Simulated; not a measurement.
# CH₅GaO₂Si: one molecule under many settings, part 2 of 2

Gaussian basis; the settings change from run to run. Earlier steps stand in the parts before.

### Step 6. B2GP-PLYP/cc-pVTZ-DK

Options: charge +1, multiplicity 2, atoms shaken by 0.15 Å, density fitting with def2-universal-jkfit.

The input, in.yaml:

```yaml
crystal:
  periodic: [false, false, false]
  atoms:
    - {symbol: O, position_ang: [-0.903878, 1.088486, 0.052350]}
    - {symbol: Si, position_ang: [0.180173, -0.221383, 1.101509]}
    - {symbol: C, position_ang: [1.249782, -0.478152, -0.278582]}
    - {symbol: O, position_ang: [0.137013, -1.316915, -1.056064]}
    - {symbol: Ga, position_ang: [0.503136, 0.412641, -1.420846]}
    - {symbol: H, position_ang: [-1.842014, 0.804302, 0.034320]}
    - {symbol: H, position_ang: [0.559054, 0.919929, 2.192995]}
    - {symbol: H, position_ang: [-0.925822, -0.892598, 1.709777]}
    - {symbol: H, position_ang: [2.024863, -1.436007, -0.237027]}
    - {symbol: H, position_ang: [0.027374, 1.015479, -2.550284]}
basis:
  gaussian: {orbitals: cc-pVTZ-DK, fitting: {mean_field: def2-universal-jkfit}}
total_charge: 1
magnetization: {spin_polarized: true, initial_magnetization: 1}
hamiltonian: {xc: {name: B2GP-PLYP}}
output: {forces: true}
```

Run with:

```bash
> dft run in.yaml --threads 4 --pin off --events-out ev --progress --plain --max-ram 10444MiB
```

Output (excerpt; [...] marks lines left out):

```text
Functional definition: B2GP-PLYP
  name "B2GP-PLYP"
  cite "Karton, Tarnopolsky, Lamère, Schatz & Martin, J. Phys. Chem. A 112, 12868 (2008) doi:10.1021/jp801805p"
  cite "Becke, Phys. Rev. A 38, 3098 (1988) doi:10.1103/PhysRevA.38.3098"
  cite "Lee, Yang & Parr, Phys. Rev. B 37, 785 (1988) doi:10.1103/PhysRevB.37.785"
[...]
713 factors; integrals over basis functions are off by at most 1.2e0 eV
[...]
mean field -65960.82413153 eV, -2424.0155769812 hartree, gradient 5.7e-6 eV, S^2 0.762659; 4 other end points of the search recorded, 0 dependent functions left out
17 core orbitals not correlated: weight in the atoms' cores, before any rotation towards them, 1.000 or more for the frozen orbitals, at most 0.000 for the correlated occupied ones
reference -65960.82426159 eV, -2424.0155817608 hartree; 19, 18 occupied and 201, 202 virtual orbitals, 713 factors
[...]
Relativity: scalar
Atom 0 at    -0.903878     1.088486     0.052350 Å, force     1.579550    -2.551515     0.637245 eV/Å
Atom 1 at     0.180173    -0.221383     1.101509 Å, force    -3.289985     5.905764     3.675179 eV/Å
Atom 2 at     1.249782    -0.478152    -0.278582 Å, force     6.070323   -11.714707     3.817934 eV/Å
Atom 3 at     0.137013    -1.316915    -1.056064 Å, force     0.820253    -1.665057     1.649779 eV/Å
Atom 4 at     0.503136     0.412641    -1.420846 Å, force    -4.241378     8.090225    -5.621762 eV/Å
Atom 5 at    -1.842014     0.804302     0.034320 Å, force     0.761423     0.315554    -0.199953 eV/Å
Atom 6 at     0.559054     0.919929     2.192995 Å, force     0.398784    -1.822368    -1.388616 eV/Å
Atom 7 at    -0.925822    -0.892598     1.709777 Å, force    -0.130908    -1.432403    -0.050309 eV/Å
Atom 8 at     2.024863    -1.436007    -0.237027 Å, force    -1.322929     3.316226     0.369734 eV/Å
Atom 9 at     0.027374     1.015479    -2.550284 Å, force    -0.645134     1.558281    -2.889231 eV/Å
Dipole moment:     0.244779    -0.378878     0.388643 e Å
```

Wall time 14 s (4 threads of AMD EPYC 9R05, shared host); peak memory 1.1 GiB.

Largest force 13.735 eV/Å, ⟨S²⟩ 0.763.

### Step 7. PBEsol/STO-3G

Options: finite nuclei, a point charge of -1.00 e beside it, D3(BJ) with three-body dispersion.

The input, in.yaml:

```yaml
crystal:
  periodic: [false, false, false]
  atoms:
    - {symbol: O, position_ang: [-1.014672, 0.929249, 0.148227]}
    - {symbol: Si, position_ang: [-0.060066, -0.063510, 1.200305]}
    - {symbol: C, position_ang: [0.999371, -0.743297, -0.123610]}
    - {symbol: O, position_ang: [0.146067, -1.364643, -1.116129]}
    - {symbol: Ga, position_ang: [0.297031, 0.448928, -1.492992]}
    - {symbol: H, position_ang: [-1.961482, 0.760075, 0.133623]}
    - {symbol: H, position_ang: [0.607818, 0.833670, 2.175571]}
    - {symbol: H, position_ang: [-1.061678, -0.932376, 1.876816]}
    - {symbol: H, position_ang: [2.013349, -1.124788, -0.036406]}
    - {symbol: H, position_ang: [0.034253, 1.256684, -2.765417]}
basis:
  gaussian: {orbitals: STO-3G, nuclear_model: gaussian, point_charges: [{charge: -1.00, position_ang: [4.779, -0.947, 0.594]}]}
hamiltonian: {xc: {name: PBEsol}, dispersion: d3bjatm}
output: {forces: true}
```

Same command.

Output (excerpt; [...] marks lines left out):

```text
Functional definition: PBEsol
  name "PBEsol"
  cite "Perdew et al., Phys. Rev. Lett. 100, 136406 (2008) doi:10.1103/PhysRevLett.100.136406"
  cite "Perdew, Burke & Ernzerhof, Phys. Rev. Lett. 77, 3865 (1996) doi:10.1103/PhysRevLett.77.3865"
  parent pbesol
[...]
569 factors; integrals over basis functions are off by at most 5.9e-5 eV
[...]
mean field -64600.13280347 eV, -2374.0110929848 hartree, gradient 8.8e-6 eV, S^2 0.000000; 2 other end points of the search recorded, 0 dependent functions left out
[...]
reference -64600.13282705 eV, -2374.0110938514 hartree; 36, 36 occupied and 11, 11 virtual orbitals, 569 factors
Total energy: -64600.22661015 eV, -2374.0145403166 hartree
Atom 0 at    -1.014672     0.929249     0.148227 Å, force     3.683885     1.325494    -1.067589 eV/Å
Atom 1 at    -0.060066    -0.063510     1.200305 Å, force     0.410108    -0.663006     2.437596 eV/Å
Atom 2 at     0.999371    -0.743297    -0.123610 Å, force    -1.329475     2.690906    -1.832906 eV/Å
Atom 3 at     0.146067    -1.364643    -1.116129 Å, force    -1.067976     1.591468    -1.733538 eV/Å
Atom 4 at     0.297031     0.448928    -1.492992 Å, force     0.909647    -2.368878    -0.069910 eV/Å
Atom 5 at    -1.961482     0.760075     0.133623 Å, force    -3.412071    -1.044119    -0.081536 eV/Å
Atom 6 at     0.607818     0.833670     2.175571 Å, force    -0.464548    -0.262016    -0.358407 eV/Å
Atom 7 at    -1.061678    -0.932376     1.876816 Å, force     0.327883     0.380616    -0.181733 eV/Å
Atom 8 at     2.013349    -1.124788    -0.036406 Å, force     0.965274    -0.011767     0.287347 eV/Å
Atom 9 at     0.034253     1.256684    -2.765417 Å, force     0.093175    -1.594047     2.560654 eV/Å
Dipole moment:    -0.287295    -0.051902     0.651197 e Å
```

Run time: 0.45 s. Hardware: 4 threads of AMD EPYC 9R05, shared host.

Largest force 4.058 eV/Å, dipole 3.43 D.

### Step 8. PBEsol/def2-SVPD

Options: unrestricted orbitals, atoms shaken by 0.03 Å, D3(BJ) with three-body dispersion.

The input, in.yaml:

```yaml
crystal:
  periodic: [false, false, false]
  atoms:
    - {symbol: O, position_ang: [-1.053056, 0.953465, 0.120173]}
    - {symbol: Si, position_ang: [-0.066089, -0.086134, 1.153201]}
    - {symbol: C, position_ang: [1.005667, -0.717433, -0.094357]}
    - {symbol: O, position_ang: [0.182939, -1.372597, -1.084633]}
    - {symbol: Ga, position_ang: [0.276039, 0.478788, -1.483519]}
    - {symbol: H, position_ang: [-1.975871, 0.733722, 0.110588]}
    - {symbol: H, position_ang: [0.631486, 0.837724, 2.193647]}
    - {symbol: H, position_ang: [-1.061374, -0.926778, 1.889423]}
    - {symbol: H, position_ang: [2.024004, -1.100383, -0.030426]}
    - {symbol: H, position_ang: [0.008098, 1.268965, -2.728479]}
basis:
  gaussian: {orbitals: def2-SVPD}
magnetization: {spin_polarized: true, initial_magnetization: 0}
hamiltonian: {xc: {name: PBEsol}, dispersion: d3bjatm}
output: {forces: true}
```

The command is unchanged.

Output (excerpt; [...] marks lines left out):

```text
Functional definition: PBEsol
  name "PBEsol"
  cite "Perdew et al., Phys. Rev. Lett. 100, 136406 (2008) doi:10.1103/PhysRevLett.100.136406"
  cite "Perdew, Burke & Ernzerhof, Phys. Rev. Lett. 77, 3865 (1996) doi:10.1103/PhysRevLett.77.3865"
  parent pbesol
[...]
1502 factors; their error is unknown
[...]
mean field -65365.61503418 eV, -2402.1420461010 hartree, gradient 2.3e-5 eV, S^2 0.000000; 0 other end points of the search recorded, 0 dependent functions left out
[...]
reference -65365.61508706 eV, -2402.1420480442 hartree; 36, 36 occupied and 132, 132 virtual orbitals, 1502 factors
Total energy: -65365.70899079 eV, -2402.1454989425 hartree
Atom 0 at    -1.053056     0.953465     0.120173 Å, force     1.409450     0.251027    -0.081789 eV/Å
Atom 1 at    -0.066089    -0.086134     1.153201 Å, force    -0.142611     1.220828     2.463199 eV/Å
Atom 2 at     1.005667    -0.717433    -0.094357 Å, force     0.506176    -0.532689    -1.472248 eV/Å
Atom 3 at     0.182939    -1.372597    -1.084633 Å, force    -0.345989     0.109800    -0.404560 eV/Å
Atom 4 at     0.276039     0.478788    -1.483519 Å, force     0.152209    -0.445835     0.580091 eV/Å
Atom 5 at    -1.975871     0.733722     0.110588 Å, force    -1.527930    -0.291553    -0.122908 eV/Å
Atom 6 at     0.631486     0.837724     2.193647 Å, force    -0.361354    -0.349290    -0.537888 eV/Å
Atom 7 at    -1.061374    -0.926778     1.889423 Å, force    -0.214596    -0.188626    -0.088301 eV/Å
Atom 8 at     2.024004    -1.100383    -0.030426 Å, force     0.600004    -0.006851     0.200317 eV/Å
Atom 9 at     0.008098     1.268965    -2.728479 Å, force    -0.075360     0.233190    -0.535912 eV/Å
Dipole moment:    -0.220417     0.401880     0.026709 e Å
```

Wall time 1.1 s (4 threads of AMD EPYC 9R05, shared host).

Largest force 2.753 eV/Å, dipole 2.21 D, ⟨S²⟩ 0.000.

### Step 9. BHLYP/def2-TZVPD

Set apart from the defaults: a point charge of 2.00 e beside it, D3(BJ) dispersion, the search for lower states set to off.

The input, in.yaml:

```yaml
crystal:
  periodic: [false, false, false]
  atoms:
    - {symbol: O, position_ang: [-1.014672, 0.929249, 0.148227]}
    - {symbol: Si, position_ang: [-0.060066, -0.063510, 1.200305]}
    - {symbol: C, position_ang: [0.999371, -0.743297, -0.123610]}
    - {symbol: O, position_ang: [0.146067, -1.364643, -1.116129]}
    - {symbol: Ga, position_ang: [0.297031, 0.448928, -1.492992]}
    - {symbol: H, position_ang: [-1.961482, 0.760075, 0.133623]}
    - {symbol: H, position_ang: [0.607818, 0.833670, 2.175571]}
    - {symbol: H, position_ang: [-1.061678, -0.932376, 1.876816]}
    - {symbol: H, position_ang: [2.013349, -1.124788, -0.036406]}
    - {symbol: H, position_ang: [0.034253, 1.256684, -2.765417]}
basis:
  gaussian: {orbitals: def2-TZVPD, point_charges: [{charge: 2.00, position_ang: [6.454, 0.769, 0.089]}]}
hamiltonian: {xc: {name: BHLYP}, dispersion: d3bj}
scf: {lower_state_search: off}
```

Same command.

Output (excerpt; [...] marks lines left out):

```text
Functional definition: BHLYP
  name "BHLYP"
  cite "Becke, J. Chem. Phys. 98, 1372 (1993) doi:10.1063/1.464304"
  cite "Becke, Phys. Rev. A 38, 3098 (1988) doi:10.1103/PhysRevA.38.3098"
  cite "Lee, Yang & Parr, Phys. Rev. B 37, 785 (1988) doi:10.1103/PhysRevB.37.785"
[...]
1665 factors; their error is unknown
[...]
mean field -65467.25316631 eV, -2405.8771785639 hartree, gradient 4.1e-6 eV, S^2 0.000000; 0 other end points of the search recorded, 0 dependent functions left out
reference -65467.25337693 eV, -2405.8771863039 hartree; 36, 36 occupied and 223, 223 virtual orbitals, 1665 factors
Total energy: -65467.61303797 eV, -2405.8904036034 hartree
Checks for a lower state left out: stability, starts, cluster_reference, orbital_swaps, neighbouring_geometries, increment
```

It took 1 s on 4 threads of AMD EPYC 9R05, shared host; peak memory 0.68 GiB.

### Step 10. PBEsol/cc-pVTZ-DK

Set apart from the defaults: charge -1, multiplicity 2, coordinates scaled by 0.92, relativity set to none, high accuracy.

The input, in.yaml:

```yaml
crystal:
  periodic: [false, false, false]
  atoms:
    - {symbol: O, position_ang: [-0.933498, 0.854909, 0.136369]}
    - {symbol: Si, position_ang: [-0.055261, -0.058430, 1.104281]}
    - {symbol: C, position_ang: [0.919421, -0.683833, -0.113721]}
    - {symbol: O, position_ang: [0.134381, -1.255472, -1.026838]}
    - {symbol: Ga, position_ang: [0.273268, 0.413014, -1.373552]}
    - {symbol: H, position_ang: [-1.804564, 0.699269, 0.122933]}
    - {symbol: H, position_ang: [0.559192, 0.766977, 2.001525]}
    - {symbol: H, position_ang: [-0.976743, -0.857786, 1.726670]}
    - {symbol: H, position_ang: [1.852281, -1.034805, -0.033493]}
    - {symbol: H, position_ang: [0.031513, 1.156149, -2.544183]}
basis:
  gaussian: {orbitals: cc-pVTZ-DK}
total_charge: -1
magnetization: {spin_polarized: true, initial_magnetization: 1}
hamiltonian: {xc: {name: PBEsol}, pseudopotentials: {relativity: none}}
accuracy: high
```

Same command.

Output (excerpt; [...] marks lines left out):

```text
Functional definition: PBEsol
  name "PBEsol"
  cite "Perdew et al., Phys. Rev. Lett. 100, 136406 (2008) doi:10.1103/PhysRevLett.100.136406"
  cite "Perdew, Burke & Ernzerhof, Phys. Rev. Lett. 77, 3865 (1996) doi:10.1103/PhysRevLett.77.3865"
  parent pbesol
[...]
4162 factors; integrals over basis functions are off by at most 4.3e-9 eV
[...]
mean field -65076.49313641 eV, -2391.5170123318 hartree, gradient 7.7e-8 eV, S^2 0.753303; 2 other end points of the search recorded, 0 dependent functions left out
reference -65076.49314048 eV, -2391.5170124814 hartree; 37, 36 occupied and 200, 201 virtual orbitals, 4162 factors
WARN: the results are in doubt because the basis set is contracted for relativity, which is off
Total energy: -65076.49314048 eV, -2391.5170124814 hartree
In doubt: the basis set is contracted for relativity, which is off
```

It took 7 s on 4 threads of AMD EPYC 9R05, shared host; peak memory 1.8 GiB.

⟨S²⟩ 0.753. The log holds a warning on this run.

### Step 11. The runs in one table

```csv
level,charge,multiplicity,geometry,functions,energy (eV),time
PBE0/STO-3G,0,1,relaxed,47,-64678.297,0.25 s
PBE/aug-cc-pVTZ,1,2,shaken,362,-65444.610,21 s
SPW92/6-31G*,1,2,shaken,109,-65725.195,0.95 s
r2SCAN/def2-TZVP,-1,2,relaxed,208,-65466.252,3.4 s
B2GP-PLYP/cc-pVTZ-DK,1,2,shaken,237,-65971.077,14 s
PBEsol/STO-3G,0,1,"relaxed, point charge",47,-64600.227,0.45 s
PBEsol/def2-SVPD,0,1,shaken,168,-65365.709,1.1 s
BHLYP/def2-TZVPD,0,1,"relaxed, point charge",259,-65467.613,1 s
PBEsol/cc-pVTZ-DK,-1,2,scaled,237,-65076.493,7 s
```

### Step 12. What came out

The summary covers parts 1 to 2.

```
quantity                  value
    runs                      9
quickest    PBE0/STO-3G, 0.25 s
 slowest  PBE/aug-cc-pVTZ, 21 s
```

What this shows: The runs differ in state or geometry as well as level, so their energies can't be set against each other. Run time spans a factor of 84, from PBE0/STO-3G to PBE/aug-cc-pVTZ. The jobs differ in tasks and options as well as level.
